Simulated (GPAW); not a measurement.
# MoPd (P-6m2) in GPAW: further runs

Aim: see how the results for MoPd move with the level of theory and the settings. Levels: PBEsol, LDA. Tasks: band structure, equation of state.

All numbers are computed with GPAW 26.7.0; they aren't measurements. Logs are shortened: lines on timing, memory, paths and dates and some standing lists are left out, and cuts for length are marked. The log counts tension as positive stress, the text compression.

## (1) The crystal as given

Symmetry: P-6m2, No. 187, hexagonal system. Conventional cell: a = 2.794 Å, b = 2.794 Å, c = 4.566 Å, α = 90.00°, β = 90.00°, γ = 120.00°. Pd (site symmetry -6m2) has 6 Pd at 2.79 Å and 6 Mo at 2.80 Å as nearest neighbours. Mo (site symmetry -6m2) has 6 Mo at 2.79 Å and 6 Pd at 2.80 Å as nearest neighbours.

The cell comes from a database or a generator and needn't be the stable form of this composition.

## (2) Band structure, PBEsol

run.py

```python
from ase import Atoms
from ase.dft.bandgap import bandgap
from ase.io import write
from ase.units import GPa
from gpaw import GPAW, PW, setup_paths

setup_paths.insert(0, '.')

atoms = Atoms(['Pd', 'Mo'],
              cell=[[2.7938960766, 0.0, 0.0],
                    [-1.3969480383, 2.4195849779, 0.0],
                    [0.0, 0.0, 4.566371]],
              scaled_positions=[[0.3333333333, 0.6666666667, 0.0],
                                [0.6666666667, 0.3333333333, 0.5]],
              pbc=True)

calc = GPAW(mode=PW(600),
            xc='PBEsol',
            kpts={'size': (9, 9, 5), 'gamma': True},
            occupations={'name': 'fermi-dirac', 'width': 0.05},
            nbands=28,
            convergence={'density': 1e-05, 'energy': 1e-05},
            maxiter=150,
            txt='gpaw.txt')
atoms.calc = calc
energy = atoms.get_potential_energy()
forces = atoms.get_forces()
stress = atoms.get_stress()
calc.write('gs.gpw')
write('result.traj', atoms)
print(f'Energy: {energy:.6f} eV')
print('Forces (eV/A):')
print(forces.round(4))
print('Stress (GPa):', (stress / GPa).round(3))
print('Fermi level:', round(calc.get_fermi_level(), 4), 'eV')
print(f'Gap: {bandgap(calc)[0]:.4f} eV, direct: {bandgap(calc, direct=True)[0]:.4f} eV')

path = atoms.cell.bandpath('GMKGALHA,LM,KH', npoints=100, eps=1e-4)
bs_calc = calc.fixed_density(kpts=path, symmetry='off', nbands=40,
                             convergence={'bands': 'CBM+6.0', 'eigenstates': 1e-6}, txt='bands.txt')
bs = bs_calc.band_structure()
bs.write('bs.json')
print(f'Gap on the path: {bandgap(bs_calc)[0]:.4f} eV')
```

Potentials or basis: PAW data sets generated in the run's folder for this functional, pw.

Run with:

```bash
> gpaw-setup -f PBEsol Mo Pd
> OMP_NUM_THREADS=1 python run.py
```

gpaw.txt:

```text
__  _  _
 | _ |_)|_||  |
 |__||  | ||/\| - 26.7.0

Input parameters:
  mode=PW(ecut=600.0),
  convergence={'density': 1e-05, 'energy': 1e-05},
  kpts=MonkhorstPack(size=(9, 9, 5), gamma=True),
  maxiter=150,
  nbands=28,
  occupations=Occupations(name='fermi-dirac', width=0.05),
  xc=XC(name='PBEsol')

Diagonalizing LCAO Hamiltonian
Converting LCAO to pw mode

          Mo

        Pd

Atoms  # Å, Bohr magnetons
|   | symbol |         x |        y |        z |    initial magnetic moments |
|---|--------|-----------|----------|----------|-----------------------------|
| 0 |     Pd | -0.000000 | 1.613057 | 0.000000 | ( 0.0000,  0.0000,  0.0000) |
| 1 |     Mo |  1.396948 | 0.806528 | 2.283186 | ( 0.0000,  0.0000,  0.0000) |

Unit cell  # Å
| periodic |         x |        y |        z |  lengths |     angles |
|----------|-----------|----------|----------|----------|------------|
|      yes |  2.793896 | 0.000000 | 0.000000 | 2.793896 |  90.000000 |
|      yes | -1.396948 | 2.419585 | 0.000000 | 2.793896 |  90.000000 |
|      yes |  0.000000 | 0.000000 | 4.566371 | 4.566371 | 120.000000 |

Number of symmetries: 12
Symmetry operations  # r_c * U_cc + t_c -> r_c
|    | kind |            matrix            |
|----|------|------------------------------|
|  0 |  σ   |  1, 1, 0,  0,-1, 0,  0, 0, 1 |
|  1 |  C2  |  1, 1, 0,  0,-1, 0,  0, 0,-1 |
|  2 |  E   |  1, 0, 0,  0, 1, 0,  0, 0, 1 |
|  3 |  σ   |  1, 0, 0,  0, 1, 0,  0, 0,-1 |
|  4 |  C3  |  0, 1, 0, -1,-1, 0,  0, 0, 1 |
|  5 |  S3  |  0, 1, 0, -1,-1, 0,  0, 0,-1 |
|  6 |  σ   |  0,-1, 0, -1, 0, 0,  0, 0, 1 |
|  7 |  C2  |  0,-1, 0, -1, 0, 0,  0, 0,-1 |
|  8 |  σ   | -1, 0, 0,  1, 1, 0,  0, 0, 1 |
|  9 |  C2  | -1, 0, 0,  1, 1, 0,  0, 0,-1 |
| 10 |  C3  | -1,-1, 0,  1, 0, 0,  0, 0, 1 |
| 11 |  S3  | -1,-1, 0,  1, 0, 0,  0, 0,-1 |

BZ-sampling:
  Number of BZ points: 405
  Number of IBZ points: 36

  Monkhorst-Pack size: [9, 9, 5]
  Monkhorst-Pack shift: [0, 0, 0]

K-points  # in reciprocal-cell coordinates
|     |                                coordinates |     weight |
|-----|--------------------------------------------|------------|
|   0 | (  0.00000000,   0.00000000,   0.00000000) | 0.00246914 |
|   1 | (  0.00000000,   0.00000000,   0.20000000) | 0.00493827 |
|   2 | (  0.00000000,   0.00000000,   0.40000000) | 0.00493827 |
|   3 | (  0.11111111,   0.00000000,   0.00000000) | 0.01481481 |
|   4 | (  0.11111111,   0.00000000,   0.20000000) | 0.02962963 |
|   5 | (  0.11111111,   0.00000000,   0.40000000) | 0.02962963 |
|   6 | (  0.22222222,  -0.11111111,   0.00000000) | 0.01481481 |
|   7 | (  0.22222222,  -0.11111111,   0.20000000) | 0.02962963 |
|   8 | (  0.22222222,  -0.11111111,   0.40000000) | 0.02962963 |
|   9 | (  0.22222222,   0.00000000,   0.00000000) | 0.01481481 |
| ... |                                            |            |
|  35 | (  0.44444444,   0.44444444,   0.40000000) | 0.02962963 |

Plane wave coefficients: 1047
Cutoff: 600.0 eV

Spin-components: 1 (collinear spins)
Bands:           28
Projectors:      12
Spin-degeneracy: 2
Datatype:        complex128

Parallelization:
  kpt:    1
  domain: 1
  band:   1

Density:
  Valence electrons: 30.0
  Components: 1
  Grid points: [16 16 27]
  Charge: 0.0  # |e|

Potential:
  Grid points: [16 16 27]

species:
  Pd:
    name:    Palladium
    Z:       46.0
    valence: 16
    core:    30
    charge:  0.0  # [|e|]
    compensation charges:
      type: gauss
      rc: 0.38  # [Å]
      lmax: 2
    cutoffs:
      filter: 2.38  # [Å]
      core: 2.28  # [Å]
    projectors
    | kind |    occ | energy [eV] | rcut [Å] |
    |------|--------|-------------|----------|
    |   5s |  0.000 |      -3.290 |    1.228 |
    |   4p |  6.000 |     -51.151 |    1.360 |
    |   5p |  0.000 |      -0.235 |    1.360 |
    |   4d | 10.000 |      -4.049 |    1.228 |
    |    s |        |      23.922 |    1.228 |
    |    d |        |      23.162 |    1.228 |

    Using partial waves for Pd as LCAO basis

  Mo:
    name:    Molybdenum
    Z:       42.0
    valence: 14
    core:    28
    charge:  0.0  # [|e|]
    compensation charges:
      type: gauss
      rc: 0.38  # [Å]
      lmax: 2
    cutoffs:
      filter: 2.16  # [Å]
      core: 1.42  # [Å]
    projectors
    | kind |    occ | energy [eV] | rcut [Å] |
    |------|--------|-------------|----------|
    |   4s |  2.000 |     -64.262 |    1.238 |
    |   5s |  1.000 |      -4.116 |    1.238 |
    |   4p |  6.000 |     -38.461 |    1.296 |
    |   5p |  0.000 |      -1.012 |    1.296 |
    |   4d |  5.000 |      -3.770 |    1.296 |
    |    d |        |      23.442 |    1.296 |

    Using partial waves for Mo as LCAO basis

Reference energy: -247235.311420  # eV

eigensolver:
[... 26 lines left out ...]
convergence criteria:
- Maximum integral of absolute [dens]ity change: 1e-05 electrons / valence electron
- Maximum [total energy] change in last 3 cyles: 1e-05 eV / valence electron
- Maximum integral of absolute [eigenst]ate change: 4e-08 eV^2 / valence electron
maximum number of iterations: 150

SCF iterations
|iter     | |      energy | eigst |  dens |
|---------|-|-------------|-------|-------|
|iter:   1| |  -21.448210 | +0.36 |       |
|iter:   2| |  -18.593402 | -1.70 | -0.79 |
|iter:   3| |  -17.394051 | -1.88 | -0.97 |
|iter:   4| |  -16.689951 | -1.72 | -1.16 |
|iter:   5| |  -16.628387 | -2.61 | -1.64 |
|iter:   6| |  -16.613538 | -3.62 | -2.00 |
|iter:   7| |  -16.609514 | -3.86 | -2.25 |
|iter:   8| |  -16.609091 | -4.67 | -2.64 |
|iter:   9| |  -16.609117 | -6.17 | -3.49 |
|iter:  10| |  -16.609130c| -6.74 | -4.05 |
|iter:  11| |  -16.609129c| -7.49c| -4.79 |
|iter:  12| |  -16.609128c| -8.05c| -5.17c|

Converged in 12 steps
Energy contributions relative to reference atoms: (reference = -247235.311420)

Energy contributions:
  Kinetic:         -26.331718
  Coulomb:          14.840935
  Zero:             -0.377498
  External:          0.000000
  Xc:               -4.732500
  Entropy:          -0.016693
  Spinorbit:         0.000000
  ----------------------------
  Free energy:     -16.617474
  Extrapolated:    -16.609128

dipole moment: (0.676015, -0.390298, -13.715673)  # |e|*Ang

Fermi level: 11.340
Eigenvalues  # (at kpt = [0.000, 0.000, 0.000])
| band index |      eig [eV] | occ [0-2] |
|------------|---------------|-----------|
|          0 |       -49.621 |     2.000 |
|        ... |               |           |
|          8 |         5.869 |     2.000 |
|          9 |         8.275 |     2.000 |
|         10 |         8.275 |     2.000 |
|         11 |         8.996 |     2.000 |
|         12 |         9.246 |     2.000 |
|         13 |         9.246 |     2.000 |
[... 8 lines left out ...]
|         22 |        29.588 |     0.000 |
|         23 |        32.943 |     0.000 |
|        ... |               |           |
|         27 |        34.890 |     0.000 |

No gap
No difference between direct/indirect transitions

Forces  # eV/Ang
|        x |       y |       z |
|----------|---------|---------|
| -0.00000 | 0.00000 | 0.00000 |  # Pd   0
|  0.00000 | 0.00000 | 0.00000 |  # Mo   1

Stress tensor  # eV/Ang^3
|        x |         y |        z |
|----------|-----------|----------|
| 0.067005 | -0.000000 | 0.000000 |
| 0.000000 |  0.067005 | 0.000000 |
| 0.000000 |  0.000000 | 0.060026 |

# Writing to gs.gpw (mode='')
```

Run time: 63 s. Hardware: 1 thread of Arm Neoverse V1, shared host; peak memory 0.27 GiB.

What came out:

```yaml
Free_energy: -16.6175 eV
Pressure: -10.4 GPa
Band_gap_along_the_path: none (metal or under the smearing width)
```

Levels at the corners of the path, in eV from the Fermi level:
```tsv
point	band 12	band 13	band 14	band 15	band 16	band 17	band 18	band 19
Γ	-2.34	-2.09	-2.09	-0.49	-0.49	0.77	2.28	2.28
M	-2.15	-1.90	-0.99	-0.60	2.17	3.06	4.13	6.30
K	-3.49	-1.64	-0.60	0.39	1.04	1.29	6.25	6.48
Γ	-2.34	-2.09	-2.09	-0.49	-0.49	0.77	2.28	2.28
A	-3.16	-2.31	-2.31	-1.73	0.03	0.03	2.23	2.23
L	-2.40	-0.62	-0.59	0.93	1.38	2.38	3.61	4.14
H	-3.26	-1.34	-0.98	-0.47	0.31	2.15	6.33	8.91
A	-3.16	-2.31	-2.31	-1.73	0.03	0.03	2.23	2.23
L	-2.40	-0.62	-0.59	0.93	1.38	2.38	3.61	4.14
M	-2.15	-1.90	-0.99	-0.60	2.17	3.06	4.13	6.30
K	-3.49	-1.64	-0.60	0.39	1.04	1.29	6.25	6.48
H	-3.26	-1.34	-0.98	-0.47	0.31	2.15	6.33	8.91
```

## (3) Band structure, LDA

Changes to run.py since step 2:

```diff
@@ -4,5 +4,3 @@
 from ase.units import GPa
-from gpaw import GPAW, PW, setup_paths
-
-setup_paths.insert(0, '.')
+from gpaw import GPAW, PW
 
@@ -17,3 +15,3 @@
 calc = GPAW(mode=PW(600),
-            xc='PBEsol',
+            xc='LDA',
             kpts={'size': (9, 9, 5), 'gamma': True},
```

Potentials or basis: the program's PAW data sets (release 1.2.1) made for this functional, pw.

Run with:

```bash
> OMP_NUM_THREADS=1 python run.py
```

It took 53 s on 1 thread of Arm Neoverse V1, shared host; peak memory 0.27 GiB.

Results (log left out):

| Quantity | Value |
| --- | --- |
| Free energy | -17.6562 eV |
| Pressure | -15.8 GPa |
| Band gap along the path | none (metal or under the smearing width) |

Stress tensor (GPa, compression positive):
```
-16.06   0.00   0.00
  0.00 -16.06   0.00
  0.00   0.00 -15.19
```

Levels at the corners of the path, in eV from the Fermi level:
```
point  band 13  band 14  band 15  band 16  band 17  band 18
    Γ    -2.10    -2.10    -0.50    -0.50     0.80     2.27
    M    -1.90    -0.99    -0.60     2.16     3.07     4.14
    K    -1.64    -0.59     0.39     1.04     1.29     6.26
    Γ    -2.10    -2.10    -0.50    -0.50     0.80     2.27
    A    -2.32    -2.32    -1.73     0.02     0.02     2.22
    L    -0.62    -0.58     0.92     1.39     2.37     3.63
    H    -1.32    -0.98    -0.47     0.30     2.15     6.33
    A    -2.32    -2.32    -1.73     0.02     0.02     2.22
    L    -0.62    -0.58     0.92     1.39     2.37     3.63
    M    -1.90    -0.99    -0.60     2.16     3.07     4.14
    K    -1.64    -0.59     0.39     1.04     1.29     6.26
    H    -1.32    -0.98    -0.47     0.30     2.15     6.33
```

## (4) Equation of state, LDA

run.py

```python
from ase import Atoms
from ase.eos import EquationOfState
from ase.io import Trajectory
from ase.units import GPa
from gpaw import GPAW, PW

atoms = Atoms(['Pd', 'Mo'],
              cell=[[2.7938960766, 0.0, 0.0],
                    [-1.3969480383, 2.4195849779, 0.0],
                    [0.0, 0.0, 4.566371]],
              scaled_positions=[[0.3333333333, 0.6666666667, 0.0],
                                [0.6666666667, 0.3333333333, 0.5]],
              pbc=True)

traj = Trajectory('eos.traj', 'w')
volumes, energies = [], []
for x in [0.94, 0.96, 0.98, 1.0, 1.02, 1.04, 1.06]:
    a = atoms.copy()
    a.set_cell(atoms.cell * x**(1 / 3), scale_atoms=True)
    calc = GPAW(mode=PW(600),
                xc='LDA',
                kpts={'size': (9, 9, 5), 'gamma': True},
                occupations={'name': 'fermi-dirac', 'width': 0.05},
                nbands=28,
                convergence={'density': 1e-05, 'energy': 1e-05},
                maxiter=150,
                txt=f'eos-{x:.2f}.txt')
    a.calc = calc
    energies.append(a.get_potential_energy(force_consistent=True))
    volumes.append(a.get_volume())
    p = -a.get_stress()[:3].mean() / GPa
    calc.write(f'eos-{x:.2f}.gpw')
    traj.write(a)
    print(f'{x:.2f} {volumes[-1]:10.4f} A^3 {energies[-1]:14.6f} eV {p:9.3f} GPa', flush=True)

v0, e0, B = EquationOfState(volumes, energies, eos='birchmurnaghan').fit()
print(f'V0 = {v0:.4f} A^3, E0 = {e0:.6f} eV, B0 = {B / GPa:.2f} GPa')
```

Run with:

```bash
> OMP_NUM_THREADS=1 python run.py
```

Run time: 2.7 min. Hardware: 1 thread of Arm Neoverse V1, shared host; peak memory 0.24 GiB.

Results (log left out):

| Item | Value |
| --- | --- |
| Equilibrium volume | 14.40 Å³/atom (rough: see the caveat) |
| Bulk modulus at fixed shape and positions | 267 GPa (rough) |

Energy against volume, from the lowest point:
```tsv
volume (Å³/atom)	energy (meV/atom)
14.508	0.00
14.817	8.84
15.126	27.03
15.434	53.49
15.743	87.25
16.052	127.46
16.361	173.34
```

Caveat: the minimum lies near or beyond the end of the volumes run; the cell was scaled at fixed shape and fractional positions, which overstates the stiffness of a crystal with free parameters, most of all of layers and chains.

## (5) Summary

| task | level | potentials or basis | band path | band points | pressure (GPa) |
| --- | --- | --- | --- | --- | --- |
| band structure | PBEsol | PAW data sets generated in the run's folder for this functional, pw | GMKGALHA,LM,KH | 100 | -10.4 |
| band structure | LDA | the program's PAW data sets (release 1.2.1) made for this functional, pw | GMKGALHA,LM,KH | 100 | -15.8 |
| equation of state | LDA | the program's PAW data sets (release 1.2.1) made for this functional, pw | - | - | - |

Alike in all rows: no spin polarisation; cell as given; k mesh 9 × 9 × 5; cutoff (eV) 600; smearing fermi-dirac 0.05 eV.

Caveats: the minimum lies near or beyond the end of the volumes run (some runs); the cell was scaled at fixed shape and fractional positions, which overstates the stiffness of a crystal with free parameters, most of all of layers and chains (some runs).

Absolute energies hang on the potentials; compare differences alone.
